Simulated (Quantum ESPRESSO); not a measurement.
# BaF2 under changes of volume

One of the cells (17.812 Å³/atom); the others are scaled copies at fixed shape and fractional positions:

```xyz
6
Lattice="4.4554 0.0000 0.0000 -2.2277 3.8585 0.0000 0.0000 0.0000 6.2167" Properties=species:S:1:pos:R:3 pbc="T T T"
Ba    2.2277    1.2862    4.6625
Ba    0.0000    2.5723    1.5542
F     0.0000    2.5723    4.6625
F     2.2277    1.2862    1.5542
F     0.0000    0.0000    0.0000
F     0.0000    0.0000    3.1083
```

The cell comes from a database or a generator and needn't be the stable form of this composition.

- Program: Quantum ESPRESSO 7.5
- Functional: PBEsol
- Potentials or basis: GBRV 1.5 PBEsol
- Cutoff: 612 eV
- Density cutoff: 4898 eV
- k mesh: 7 × 7 × 5
- Occupations: fermi-dirac, width 0.05 eV
- Spin: no spin polarisation

```csv
volume (Å³/atom),energy over the lowest point (meV/atom),pressure (GPa),gap on the mesh (eV)
16.743,0.00,0.0,6.14
17.099,1.52,-1.4,6.02
17.456,6.02,-2.7,5.90
17.812,13.18,-3.8,5.78
18.168,?,?,?
18.524,34.18,-5.6,5.56
18.881,47.52,-6.4,5.45
```

Problem. What does the run at 18.168 Å³/atom give?

Solution. Energy over the lowest point 22.65 meV/atom; pressure -4.8 GPa; gap on the mesh 5.67 eV.

Worked out: A Birch-Murnaghan fit of order 3 (a polynomial in V^(-2/3)) to the other rows has its minimum at 16.76 Å³/atom with B0 = V·E''(V) = 72 GPa and B' = 5.0 at fixed shape and positions, which overstates the stiffness. It gives 22.66 meV/atom at 18.168 Å³/atom, against the run's 22.65, and -dE/dV = -4.7 GPa, against -4.8. A straight line through the other rows of the gap, of slope -5.74 eV per unit of ln V (its deformation potential), gives 5.67 eV, against the run's 5.67.

Energies are extrapolated to zero smearing.

Caveats: spin-orbit coupling is left out, which moves the levels of the heavy elements; an odd mesh through Γ misses points on the zone boundary, where band edges often lie.

Timing: 7 timed runs behind this (PBEsol single point; inputs of 6 atoms) took 32 to 42 s of wall time each (median 35 s), on 2 MPI ranks of Arm Neoverse V1. Launch command: `OMP_NUM_THREADS=1 mpirun -n 2 pw.x -nk 2 -in pw.in > pw.out`. The hosts were shared with other jobs.
